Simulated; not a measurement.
# TiHO (quartet): one geometry, many settings

What do other methods and options give for TiHO (quartet) at this geometry, and how long do they take?

The runs use an electronic-structure code, Gaussian basis; the settings change from run to run.

32 further runs of the same task are left out: 11 for a known fault of the program, 8 that didn't finish, 13 set aside as unsound or not needed. Runs told in other sessions of the task aren't counted.

## (1) The system

The geometry is a PBE0/def2-TZVP stationary point (not a proven minimum).

3 atoms, charge 0, spin multiplicity 4.

Atoms are counted from 1 here; the program's logs count them from 0.

Bond lengths: Ti1–O2 1.702 Å, Ti1–H3 1.852 Å. Angles: O2–Ti1–H3 180.0°.

## (2) CASSCF(3,7)/def2-SVP

in.yaml

```yaml
crystal:
  periodic: [false, false, false]
  atoms:
    - {symbol: Ti, position_ang: [0.000000, 0.000000, -0.050233]}
    - {symbol: O, position_ang: [0.000000, 0.000000, -1.751733]}
    - {symbol: H, position_ang: [0.000000, 0.000000, 1.801967]}
basis:
  gaussian: {orbitals: def2-SVP}
magnetization: {spin_polarized: false, initial_magnetization: 3}
correlation: {active_space: {window: {electrons: 3, orbitals: 7}, states: [{multiplicity: 4, weights: [1, 1, 1, 1]}]}}
scf: {lower_state_search: full}
```

The run is started by

```console
dft run in.yaml --threads 1 --pin off --events-out ev --progress --plain --max-ram 2393MiB
```

The log of the run (excerpt; [...] marks lines left out):

```text
Functional definition: HF
  name "HF"
  cite "Fock, Z. Phys. 61, 126 (1930) doi:10.1007/BF01340294"
  parent pbe
[...]
928 factors; integrals over basis functions are off by at most 1.6e-7 eV
[...]
mean field -25132.77765847 eV, -923.6125433403 hartree, gradient 1.4e-6 eV, S^2 3.750000; 30 other end points of the search recorded, 0 dependent functions left out
reference -25132.77765847 eV, -923.6125433403 hartree; 17, 14 occupied and 33, 36 virtual orbitals, 928 factors
state -25132.72740003 eV, -923.6106963767 hartree
state -25132.70905750 eV, -923.6100223009 hartree
state -25132.54257480 eV, -923.6039041748 hartree
state -25132.37829577 eV, -923.5978670318 hartree
Total energy: -25132.58933203 eV, -923.6056224710 hartree
```

Wall time 29 s (1 thread of Arm Neoverse V1, shared host).

From the report: 35 determinants; active occupations (of the averaged states) 1.00, 0.60, 0.59, 0.50, 0.16, 0.15, 0.00.

## (3) BCCD(T) on ROHF/def2-SVP

in.yaml: that of step 2 with these lines changed.

```diff
@@ -9,3 +9,4 @@
 magnetization: {spin_polarized: false, initial_magnetization: 3}
-correlation: {active_space: {window: {electrons: 3, orbitals: 7}, states: [{multiplicity: 4, weights: [1, 1, 1, 1]}]}}
-scf: {lower_state_search: full}
+correlation: {method: bccd_t, electrons: outside_noble_gas}
+scf: {lower_state_search: light}
+output: {forces: true}
```

Same command.

The log of the run (excerpt; [...] marks lines left out):

```text
Functional definition: HF
  name "HF"
  cite "Fock, Z. Phys. 61, 126 (1930) doi:10.1007/BF01340294"
  parent pbe
[...]
531 factors; integrals over basis functions are off by at most 1.6e-3 eV
[...]
mean field -25132.77758485 eV, -923.6125406345 hartree, gradient 2.3e-6 eV, S^2 3.750000; 30 other end points of the search recorded, 0 dependent functions left out
[...]
determinant -25132.77758485 eV, -923.6125406345 hartree, with singles and doubles -25139.14382630 eV, -923.8464956930 hartree
determinant -25132.59156539 eV, -923.6057045458 hartree, with singles and doubles -25138.68377712 eV, -923.8295891972 hartree
determinant -25132.57939165 eV, -923.6052571690 hartree, with singles and doubles -25138.67181629 eV, -923.8291496449 hartree
determinant -25132.53986663 eV, -923.6038046514 hartree, with singles and doubles -25138.60692693 eV, -923.8267650048 hartree
[...]
10 core orbitals not correlated: weight in the atoms' cores, before any rotation towards them, 0.981 or more for the frozen orbitals, at most 0.015 for the correlated occupied ones
reference -25132.77758485 eV, -923.6125406345 hartree; 7, 4 occupied and 33, 36 virtual orbitals, 531 factors
second order -5.50288643 eV of doubles, -0.07441222 eV of singles
cycle   1  -6.33682675 eV  change    7.8e-2 eV  update   4.2e-2
[...]
cycle  23  -6.35379107 eV  change    4.4e-8 eV  update   9.8e-8
perturbative correction -0.37813551 eV, -0.0138962237 hartree
[...]
Total energy: -25139.50951143 eV, -923.8599343735 hartree
Atom 0 at     0.000000     0.000000    -0.050233 Å, force    -0.000000     0.000000     1.453713 eV/Å
Atom 1 at     0.000000     0.000000    -1.751733 Å, force    -0.000000    -0.000000    -1.389126 eV/Å
Atom 2 at     0.000000     0.000000     1.801967 Å, force     0.000000     0.000000    -0.064587 eV/Å
Dipole moment:     0.000000    -0.000000     0.251150 e Å
```

Wall time 37 s (1 thread of Arm Neoverse V1, shared host).

From the report: correlation -6.7319 eV; largest double amplitude 0.06.

## (4) CCSD(T) on ROHF/6-31G*

in.yaml

```yaml
crystal:
  periodic: [false, false, false]
  atoms:
    - {symbol: Ti, position_ang: [0.000000, 0.000000, -0.050233]}
    - {symbol: O, position_ang: [0.000000, 0.000000, -1.751733]}
    - {symbol: H, position_ang: [0.000000, 0.000000, 1.801967]}
basis:
  gaussian: {orbitals: "6-31G*", point_charges: [{charge: -0.50, position_ang: [2.520, -0.623, 0.407]}]}
magnetization: {spin_polarized: false, initial_magnetization: 3}
hamiltonian: {pseudopotentials: {relativity: none}}
correlation: {method: ccsd_t, electrons: valence}
accuracy: high
```

Launched as before.

The log of the run (excerpt; [...] marks lines left out):

```text
Functional definition: HF
  name "HF"
  cite "Fock, Z. Phys. 61, 126 (1930) doi:10.1007/BF01340294"
  parent pbe
[...]
1020 factors; integrals over basis functions are off by at most 3.6e-9 eV
[...]
mean field -25136.35372196 eV, -923.7439612496 hartree, gradient 3.5e-8 eV, S^2 3.750000; 29 other end points of the search recorded, 0 dependent functions left out
[...]
determinant -25136.35372196 eV, -923.7439612496 hartree, with singles and doubles -25147.76153250 eV, -924.1631905543 hartree
determinant -25136.32443780 eV, -923.7428850763 hartree, with singles and doubles -25147.73884120 eV, -924.1623566645 hartree
determinant -25136.28214771 eV, -923.7413309444 hartree, with singles and doubles -25147.36586351 eV, -924.1486499873 hartree
determinant -25136.26477773 eV, -923.7406926093 hartree, with singles and doubles -25147.35116860 eV, -924.1481099593 hartree
[...]
determinant -25136.26477773 eV, -923.7406926093 hartree, with singles and doubles -25147.33943021 eV, -924.1476785812 hartree
determinant -25136.26425564 eV, -923.7406734227 hartree, with singles and doubles -25147.33326445 eV, -924.1474519940 hartree
determinant -25136.21065565 eV, -923.7387036596 hartree, with singles and doubles -25147.28226856 eV, -924.1455779293 hartree
6 core orbitals not correlated: weight in the atoms' cores, before any rotation towards them, 1.000 or more for the frozen orbitals, at most 0.000 for the correlated occupied ones
reference -25136.35372196 eV, -923.7439612496 hartree; 11, 8 occupied and 36, 39 virtual orbitals, 1020 factors
second order -10.13139848 eV of doubles, -0.13787574 eV of singles
cycle   1  -11.48692375 eV  change    1.3e-6 eV  update   6.4e-6
[...]
cycle  30  -11.48692630 eV  change   8.0e-10 eV  update   1.9e-9
perturbative correction -0.42621882 eV, -0.0156632528 hartree
Total energy: -25148.26686709 eV, -924.1817612580 hartree
```

It took 1.7 min on 1 thread of Arm Neoverse V1, shared host; peak memory 0.26 GiB.

From the report: correlation -11.9131 eV; T1 0.062; largest double amplitude 0.06.

## (5) All runs side by side

```csv
level,correlated,functions,energy (eV),time
"CASSCF(3,7)/def2-SVP (mean of several states)",,50,-25132.5893,29 s
BCCD(T) on ROHF/def2-SVP,outside noble gas,50,-25139.5095,37 s
CCSD(T) on ROHF/6-31G* (beside a point charge),valence,53,-25148.2669,1.7 min
```

## (6) What came out

| quantity | value |
| --- | --- |
| runs | 3 |
| quickest | CASSCF(3,7)/def2-SVP (mean of several states), 29 s |
| slowest | CCSD(T) on ROHF/6-31G* (beside a point charge), 1.7 min |

Total energies in different bases, with other cores or another treatment of relativity can't be set against each other. CCSD(T) on ROHF/6-31G* (beside a point charge) took 4 times as long as CASSCF(3,7)/def2-SVP (mean of several states); the jobs differ in more than the method.
